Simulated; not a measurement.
**LaAg: stress in a strained cell**

Aim: deform LaAg (equal xx and yy strain of -1 %) and compute stress, forces and field gradients with LAPW, PAW and all-electron datasets made for the crystal.

Computed with an electronic-structure code (DFT PBEsol, scalar-relativistic, unless a step's input says otherwise).

## Step 1: The structure to begin with

It takes space group Pm-3m (No. 221, cubic). The conventional cell has a = 3.760 Å, b = 3.760 Å, c = 3.760 Å, α = 90.00°, β = 90.00°, γ = 90.00°. Around La (site symmetry m-3m) lie 8 Ag at 3.26 Å. Ag (site symmetry m-3m) is surrounded by 8 La at 3.26 Å.

As a file:

```
CELL_PARAMETERS angstrom
3.76000 0.00000 0.00000
0.00000 3.76000 0.00000
0.00000 0.00000 3.76000
ATOMIC_POSITIONS crystal
La 0.50000 0.50000 0.50000
Ag 0.00000 0.00000 0.00000
```

Atoms are numbered in the order of the input: La1, Ag2.

## Step 2: After the deformation

Space group Pm-3m before, P4/mmm after.

## Step 3: All-electron LAPW

Input file input.yaml:

```yaml
crystal:
  lattice:
    - [3.7224, 0.0, 0.0]
    - [0.0, 3.7224, 0.0]
    - [0.0, 0.0, 3.76]
  atoms:
    - { symbol: La, position: [0.5, 0.5, 0.5] }
    - { symbol: Ag, position: [0.0, 0.0, 0.0] }
kpoints:
  mp_grid: { grid: [9, 9, 9] }
  band_path:
    path:
      - [0.0, 0.0, 0.0]
      - [0.0, 0.5, 0.0]
      - [0.5, 0.5, 0.0]
      - [0.0, 0.0, 0.0]
      - [0.0, 0.0, 0.5]
      - [0.0, 0.5, 0.5]
      - [0.5, 0.5, 0.5]
      - [0.0, 0.0, 0.5]
      - [0.0, 0.5, 0.0]
    npoints: 5
scf:
  occupations: { method: fermi_dirac, width: 0.08 }
hamiltonian:
  xc: pbesol
  pseudopotentials: { kind: all_electron, lapw: { basis_error: 0.00025 } }
output:
  forces: true
  stress: true
  eigenvalues: true
```

Started as:

```bash
dft run input.yaml --threads 1 --pin off --max-ram 3072MiB --backend cpu --events-out ev --progress --plain --runs-dir out
```

The program printed:

```text
LAPW: plane waves up to 7.199 Å⁻¹, error target 2.5e-4 eV per atom; small_component_spin mean_spin; Ag in spheres of 1.672 Å, 19 of its electrons in bands, Dirac shells []; La in spheres of 1.562 Å, 29 of its electrons in bands, Dirac shells []
Engine: dft
Pseudopotentials: kind: all_electron
Pseudopotential: La, LAPW, valence charge 29, Koelling and Harmon's equation, gaussian nucleus
Pseudopotential: Ag, LAPW, valence charge 19, Koelling and Harmon's equation, gaussian nucleus
Functional definition: PBEsol
  exchange = pbesol_x
  correlation = pbesol_c
Crystal: 2 atoms, lattice volume = 52.100 Å³
Basis set: ecut = 197.4342352503307 eV, 341 PW (Γ), exchange–correlation at level 2
Bands: 29, of which v1, the nominal top of the filled ones, is band 24 counted from 1 (23 counted from 0)
Symmetry: 16 space group operations
Space group: P4/mmm (ITA 123), of the structure as read, at distance tolerance 3.7e-5 Å
k-points: 75 of 729
Non-local potential: La, projectors of the file, none
Non-local potential: Ag, projectors of the file, none
Initial density: superposition of atomic densities (chi_scale 0.1, normalization cell, long waves kept (reshape's long-wave potential 0.00 eV rms))
Initial wavefunctions: plane waves of lowest kinetic energy (no species holds an atomic orbital)
Functional: x = pbesol(κ = 0.804, μ = 0.12345679012345678), c = pbesol(β = 0.046)
iter 1 solved again at ethr=7.12e-4 eV; its pass at ethr=1.00e-1 eV (dr2=3.42e-1 eV) is discarded
SCF iter   1: F=—  HF=-375608.844774 eV  |F-HF|=—  |Δ(HF+E_count)|=         —  Δρ=1.93e-2  dr2=3.42e-1  ethr=7.12e-4  ⟨swp⟩=2.2  Hψ=14359  notcnv=0
preconditioner: auto → Kerker (q_TF=auto, 2.691 Å⁻¹)  [metal: Δε(μ)=0.013 eV  Ē_g=8.172 eV  σ=0.080 eV  W_gap=0.04  n_scr=18 (ndim 8)  ℏωp=23.0 eV  f_vac=0.000  D(μ)=2.24/eV (n_scr^D=18)]
SCF iter   2: F=—  HF=-375608.959784 eV  |F-HF|=—  |Δ(HF+E_count)|=   1.15e-1  Δρ=1.74e-2  dr2=3.87e-1  ethr=7.12e-4  ⟨swp⟩=3.0  Hψ=7864  notcnv=0
SCF iter   3: F=—  HF=-375607.922809 eV  |F-HF|=—  |Δ(HF+E_count)|=    1.04e0  Δρ=7.45e-3  dr2=6.09e-2  ethr=7.12e-4  ⟨swp⟩=3.0  Hψ=7613  notcnv=0
SCF iter   4: F=—  HF=-375607.894056 eV  |F-HF|=—  |Δ(HF+E_count)|=         —  Δρ=3.48e-3  dr2=1.08e-2  ethr=1.27e-4  ⟨swp⟩=2.2  Hψ=7008  notcnv=0
the basis was enlarged: its passes take 427.3 KiB over the memory plan, 1 of 1 planned eigensolver slots
SCF iter   5: F=—  HF=-375607.893997 eV  |F-HF|=—  |Δ(HF+E_count)|=   5.96e-5  Δρ=1.86e-3  dr2=3.96e-3  ethr=2.26e-5  ⟨swp⟩=2.0  Hψ=6743  notcnv=0
iter 6 solved again at ethr=7.21e-7 eV; its pass at ethr=8.24e-6 eV (dr2=3.46e-4 eV) is discarded
SCF iter   6: F=—  HF=-375607.893592 eV  |F-HF|=—  |Δ(HF+E_count)|=   4.05e-4  Δρ=4.93e-4  dr2=3.42e-4  ethr=7.21e-7  ⟨swp⟩=2.0  Hψ=11266  notcnv=0
SCF iter   7: F=—  HF=-375607.893464 eV  |F-HF|=—  |Δ(HF+E_count)|=   1.28e-4  Δρ=4.33e-4  dr2=2.70e-4  ethr=7.12e-7  ⟨swp⟩=2.1  Hψ=6757  notcnv=0
SCF iter   8: F=—  HF=-375607.893297 eV  |F-HF|=—  |Δ(HF+E_count)|=   1.67e-4  Δρ=1.36e-4  dr2=2.19e-5  ethr=5.63e-7  ⟨swp⟩=2.4  Hψ=6780  notcnv=0
SCF iter   9: F=—  HF=-375607.893297 eV  |F-HF|=—  |Δ(HF+E_count)|=   5.63e-7  Δρ=5.33e-5  dr2=3.52e-6  ethr=4.57e-8  ⟨swp⟩=3.0  Hψ=6968  notcnv=0
SCF iter  10: F=—  HF=-375607.893293 eV  |F-HF|=—  |Δ(HF+E_count)|=   3.58e-6  Δρ=1.70e-5  dr2=3.58e-7  ethr=7.33e-9  ⟨swp⟩=2.5  Hψ=6788  notcnv=0
SCF iter  11: F=-375607.893293 eV  HF=-375607.893293 eV  |F-HF|=5.51e-8  |Δ(HF+E_count)|=   4.06e-7  Δρ=2.64e-6  dr2=6.62e-9  ethr=7.45e-10  ⟨swp⟩=3.0  Hψ=6891  notcnv=0
SCF 1 converged in 11 iterations: F = -375607.893293 eV  dr2 = 6.62e-9
NSCF: frozen V_eff on 41 k-points
SCF converged after 11 iterations
Free energy (F): -375607.893293 eV
Harris-Foulkes:  -375607.893293 eV  (|F-HF|=5.51e-8)
Internal energy: -375607.855187 eV  (E = F + TS)
E sigma→0 (E₀):  -375607.874240 eV
Entropy (-TS):   -0.038105 eV (-19.053 meV/atom)
Fermi energy:    16.273700 eV
--- Per-component energies (eV) ---
  E_band       = -2607.591047
  E_kinetic    = 397880.973144
  E_xc         = -9457.454345
  E_electrostatic = -764031.373987  (all electrons and nuclei)
  E_smearing   = -0.038105  (= −TS)
  E_closure    = 0.000000  (closes the sum)
  E_atoms      = -375598.802137  (free atoms, spherical and without spin; not in F)
  Σ components = -375607.893293   (vs F -375607.893293, Δ=0.00e0)
  Basis errors (estimates in eV, not in F): energy 7.1e-5 per atom: plane waves 6.2e-5 (3.2e-5 summed), levels above the bands 2.0e-11, relativity 5.2e-9, radial functions 8.2e-6, core shells 5.8e-9; eigenvalues (radial functions only) 2.6e-7; not estimated: angular momenta, meshes, grids; target (lapw.basis_error) 2.5e-4; muffin-tin radii Ag 1.672 Å, La 1.562 Å
--- Forces (eV/Å), atoms counted from 1 ---
  atom   1  La    -0.00000000     0.00000000     0.00000000
  atom   2  Ag     0.00000000    -0.00000000     0.00000000
  max |Σ_I F_I| component: 1.25e-29 eV/Å
--- Stress (GPa, compression-positive) ---
        0.984239       0.000000       0.000000
        0.000000       0.984239       0.000000
        0.000000       0.000000       0.797921
  P = ⅓ Tr σ = 0.9221 GPa (9.221 kbar)
--- Band table (eV; the first three rows and the last of 75) ---
  k-point 0: bands = ["-243.0602", "-176.7466", "-176.7457", "-176.7457", "-80.8974", "-80.8965", "-80.8853", "-80.8853", "-80.8846", "-76.0700", "-39.5492", "-39.5458", "-39.5458", "-16.6671", "-0.0211", "0.0117", "0.0117", "10.8779", "10.8834", "10.9440", "11.5770", "11.5770", "11.5961", "16.4620", "16.4986", "17.9404", "17.9637", "17.9637", "17.9650"]
  k-point 1: bands = ["-243.0602", "-176.7466", "-176.7457", "-176.7457", "-80.8974", "-80.8965", "-80.8853", "-80.8853", "-80.8846", "-76.0700", "-39.5495", "-39.5457", "-39.5457", "-16.6592", "-0.1275", "0.0183", "0.0183", "10.9118", "10.9642", "11.1614", "11.5760", "11.5760", "11.6022", "16.4222", "16.5889", "17.8651", "17.9607", "17.9607", "17.9607"]
  k-point 2: bands = ["-243.0602", "-176.7466", "-176.7457", "-176.7457", "-80.8974", "-80.8965", "-80.8853", "-80.8853", "-80.8846", "-76.0699", "-39.5503", "-39.5457", "-39.5457", "-16.6391", "-0.3843", "0.0351", "0.0351", "10.9858", "11.1798", "11.5754", "11.5754", "11.6177", "11.7539", "16.3178", "16.6342", "17.7042", "17.9380", "17.9380", "17.9502"]
  k-point 74: bands = ["-243.0602", "-176.7466", "-176.7457", "-176.7457", "-80.8973", "-80.8964", "-80.8853", "-80.8853", "-80.8847", "-76.0697", "-39.5513", "-39.5483", "-39.5483", "-16.4654", "-0.6127", "-0.6127", "-0.5765", "11.4633", "11.5238", "11.5267", "11.9485", "11.9654", "14.3202", "14.6405", "14.6678", "16.7307", "17.9971", "18.0009", "18.0120"]
```

Run time: 17 s. Hardware: 1 thread of Intel Xeon 6975P-C (Granite Rapids), shared host; peak memory 0.48 GiB.

Result: pressure 0.92 GPa; no gap.

## Step 4: PAW on the default files

Input file input.yaml:

```yaml
crystal:
  lattice:
    - [3.7224, 0.0, 0.0]
    - [0.0, 3.7224, 0.0]
    - [0.0, 0.0, 3.76]
  atoms:
    - { symbol: La, position: [0.5, 0.5, 0.5] }
    - { symbol: Ag, position: [0.0, 0.0, 0.0] }
kpoints:
  mp_grid: { grid: [9, 9, 9] }
scf:
  occupations: { method: fermi_dirac, width: 0.08 }
hamiltonian:
  xc: pbesol
  pseudopotentials: { kind: paw }
output:
  forces: true
  stress: true
  eigenvalues: true
  efg: { contact_densities: true }
  write_density: true
  write_potential: true
  elf: true
  volumetric_format: npy
```

Started as:

```bash
dft run input.yaml --threads 1 --pin off --max-ram 3072MiB --backend cpu --events-out ev --progress --plain --runs-dir out
```

The program printed:

```text
Ag, La: output.efg is read without spin–orbit coupling, which moves field gradients at and beside such atoms by some per cent and up to a factor of two; PAW files take it under magnetization.noncollinear and magnetization.spin_orbit
[... 1 set-up line as earlier in the session ...]
Pseudopotentials: kind: paw
Pseudopotential: La, paw, valence charge 11, recommended cutoff 420 eV (normal)
Pseudopotential: Ag, paw, valence charge 19, recommended cutoff 420 eV (normal)
[... 3 set-up lines as earlier in the session ...]
Crystal: 2 atoms, lattice volume = 52.100 Å³
Basis set: ecut = 420 eV, 1021 PW (Γ), exchange–correlation on 50×50×54 points (8 copies of the dense FFT grid, shifted against one another)
Bands: 19, of which v1, the nominal top of the filled ones, is band 15 counted from 1 (14 counted from 0)
[... 2 set-up lines as earlier in the session ...]
k-points: 75 of 729
Non-local potential: La, projectors of the file, l = 0: 3, l = 1: 2, l = 2: 2, l = 3: 3
Non-local potential: Ag, projectors of the file, l = 0: 3, l = 1: 2, l = 2: 2, l = 3: 1
PAW form: soft (Blöchl's): semilocal exchange-correlation on the pseudo side does not see the compensation charge
PAW frozen core: La, regenerated for the run's functional, and the local potential with it (the file was generated under x = pbe(κ = 0.804, μ = 0.2195149727645171), c = pbe(β = 0.06672455060314922))
PAW frozen core: Ag, regenerated for the run's functional, and the local potential with it (the file was generated under x = pbe(κ = 0.804, μ = 0.2195149727645171), c = pbe(β = 0.06672455060314922))
PAW one-centre angular grid: La, 590 points (default); XC on 64 Gauss nodes
PAW one-centre angular grid: Ag, 590 points (default); XC on 64 Gauss nodes
Initial density: superposition of atomic densities (neutral atoms: chi_scale 0, normalization atom), corrected by the library's trained network
Initial wavefunctions: pseudopotential atomic-orbital guess
[... 1 set-up line as earlier in the session ...]
SCF iter   1: F=—  HF=-13684.000462 eV  |F-HF|=—  |Δ(HF+E_count)|=         —  Δρ=5.93e-3  dr2=1.66e-2  ethr=1.77e-3  ⟨swp⟩=3.5  Hψ=5285  notcnv=0
preconditioner: auto → Kerker (q_TF=auto, 2.489 Å⁻¹)  [metal: Δε(μ)=0.044 eV  Ē_g=8.944 eV  σ=0.080 eV  W_gap=0.14  n_scr=18 (ndim 8)  ℏωp=23.0 eV  f_vac=0.000  D(μ)=1.65/eV (n_scr^D=18)]
SCF iter   2: F=—  HF=-13683.996677 eV  |F-HF|=—  |Δ(HF+E_count)|=   3.79e-3  Δρ=1.85e-3  dr2=1.73e-3  ethr=5.55e-5  ⟨swp⟩=2.1  Hψ=3041  notcnv=0
SCF iter   3: F=—  HF=-13683.996322 eV  |F-HF|=—  |Δ(HF+E_count)|=   3.54e-4  Δρ=1.08e-3  dr2=6.72e-4  ethr=5.77e-6  ⟨swp⟩=1.2  Hψ=1464  notcnv=0
SCF iter   4: F=—  HF=-13683.996106 eV  |F-HF|=—  |Δ(HF+E_count)|=   2.17e-4  Δρ=1.50e-4  dr2=1.29e-5  ethr=2.24e-6  ⟨swp⟩=2.9  Hψ=2585  notcnv=0
SCF iter   5: F=—  HF=-13683.996062 eV  |F-HF|=—  |Δ(HF+E_count)|=   4.34e-5  Δρ=4.28e-5  dr2=7.78e-7  ethr=4.31e-8  ⟨swp⟩=2.0  Hψ=2054  notcnv=0
SCF iter   6: F=-13683.996062 eV  HF=-13683.996062 eV  |F-HF|=1.52e-9  |Δ(HF+E_count)|=   8.22e-8  Δρ=5.18e-6  dr2=1.12e-8  ethr=3.33e-10  ⟨swp⟩=11.1  Hψ=11004  notcnv=0
SCF 1 converged in 6 iterations: F = -13683.996062 eV  dr2 = 1.12e-8
  Residual-converged pass: ⟨swp⟩=1.1  Hψ=1731  notcnv=0  max |occ|·‖R‖ = 7.0e-9 eV (tolerance 1.0e-8 eV)  dr2=1.12e-8  dr2_onsite=4.21e-10  max |Δocc| = 3.1e-11
SCF converged after 6 iterations
Free energy (F): -13683.996062 eV
Harris-Foulkes:  -13683.996062 eV  (|F-HF|=1.52e-9)
Internal energy: -13683.957967 eV  (E = F + TS)
E sigma→0 (E₀):  -13683.977015 eV
Entropy (-TS):   -0.038095 eV (-19.047 meV/atom)
Fermi energy:    13.654306 eV
--- Per-component energies (eV) ---
  E_band       = -330.724458
  E_kinetic    = 720.266534
  E_local      = -3258.946869  (includes V_loc(G=0)·N_el)
  E_nonlocal   = 177.712811
  E_hartree    = 1443.765592
  E_xc         = -322.601881
  E_vxc        = -382.336353  (∫ρ·V_xc dr)
  E_paw        = -9162.168889  (= ΣΔE_a)
  E_vpaw       = -474.951583  (= ΣTr[D̂ρ^β])
  E_aug_tail   = 0.000287  (compensation charges beyond the density's cutoff)
  E_ewald      = -3282.477801
  E_core_change = 0.492249  (= ΣΔE_core)
  E_smearing   = -0.038095  (= −TS)
  E_closure    = -0.000000  (closes the sum)
  Σ components = -13683.996062   (vs F -13683.996062, Δ=0.00e0)
--- Forces (eV/Å), atoms counted from 1 ---
  atom   1  La     0.00000000     0.00000000     0.00000000
  atom   2  Ag    -0.00000000     0.00000000     0.00000000
  max |Σ_I F_I| component: 1.05e-29 eV/Å
--- Stress (GPa, compression-positive) ---
        0.971875       0.000000       0.000000
        0.000000       0.971875       0.000000
        0.000000       0.000000       0.785646
  P = ⅓ Tr σ = 0.9098 GPa (9.098 kbar)
--- PAW observables at the nuclei: V_zz in 10²¹ V/m², potentials from the cell's mean, atoms counted from 1 ---
  atom   1  La V_zz =    -0.657205   η = 0.0000   by run symmetry: allowed
            electrostatic potential = -9878.393296 V   contact ρ = 2244062.973232 e/Å³
  atom   2  Ag V_zz =    +0.119022   η = 0.0000   by run symmetry: allowed
            electrostatic potential = -7480.015238 V   contact ρ = 947057.633191 e/Å³
--- Band table (eV; the first three rows and the last of 75) ---
  k-point 0: bands = ["-78.6932", "-42.1743", "-42.1706", "-42.1706", "-19.2898", "-2.6417", "-2.6089", "-2.6089", "8.2593", "8.2649", "8.3248", "8.9584", "8.9584", "8.9777", "13.8428", "13.8794", "15.3029", "15.3261", "15.3261"]
  k-point 1: bands = ["-78.6932", "-42.1746", "-42.1706", "-42.1706", "-19.2819", "-2.7481", "-2.6023", "-2.6023", "8.2933", "8.3456", "8.5421", "8.9574", "8.9574", "8.9838", "13.8031", "13.9696", "15.2283", "15.3223", "15.3237"]
  k-point 2: bands = ["-78.6932", "-42.1754", "-42.1706", "-42.1706", "-19.2617", "-3.0048", "-2.5855", "-2.5855", "8.3673", "8.5612", "8.9569", "8.9569", "8.9992", "9.1346", "13.6991", "14.0149", "15.0686", "15.3035", "15.3035"]
  k-point 74: bands = ["-78.6930", "-42.1764", "-42.1732", "-42.1732", "-19.0881", "-3.2331", "-3.2330", "-3.1969", "8.8447", "8.9051", "8.9080", "9.3297", "9.3467", "11.7012", "12.0216", "12.0489", "14.1044", "15.3583", "15.3621"]
```

Run time: 4.5 s. Hardware: 1 thread of Intel Xeon 6975P-C (Granite Rapids), shared host; peak memory 0.49 GiB.

This run gives: pressure 0.91 GPa; no gap; Vzz La1 -0.66 (η = 0.00), Ag2 0.12 (η = 0.00) (10²¹ V/m²).

Density in a lattice plane of the grid's cell (edges 3.72 and 3.76 Å, at 0.000 of the third edge), which holds Ag.

Ten even steps from ' ' (0.07 e/Å³) to '@' (21.19 e/Å³):
```
%%##**==::                              ::==**##
++++==::..                              ..::==++
--::::..                                  ..::::
....                                          ..
                                                
                                                
                                                
                                                
                                                
                                                
                                                
                                                
                                                
                                                
                                                
....                                          ..
--::::..                                  ..::::
++++==::..                              ..::==++
%%##**==::                              ::==**##
@@%%**==::..                          ..::==**%%
```
Columns run along the first of these edges and rows up along the second, over one cell in 24 and 20 even steps from the bottom left corner. Atoms in the plane (fractional): Ag at (0.00, 0.00).

ELF in the same plane.

Ten even steps from '0' (0.05) to '9' (0.88):
```
987654322223332222345678
776653222233333222235667
665443222233333222234456
444332222222222222223344
332222222222222222222223
222222222211111222222222
222222222110001122222222
222232221100000112223222
333332211000000011223333
333332211000000011223333
333332211000000011223333
222232221100000112223222
222222222110001122222222
222222222211111222222222
332222222222222222222223
444332222222222222223344
665443222233333222234456
776653222233333222235667
987654322223332222345678
998754322223332222345789
```
Columns run along the first of these edges and rows up along the second, over one cell in 24 and 20 even steps from the bottom left corner. Atoms in the plane (fractional): Ag at (0.00, 0.00).

Both are smooth fields of the valence electrons: close to the nuclei they are not physical.

(Part 1 of 2 ends here.)
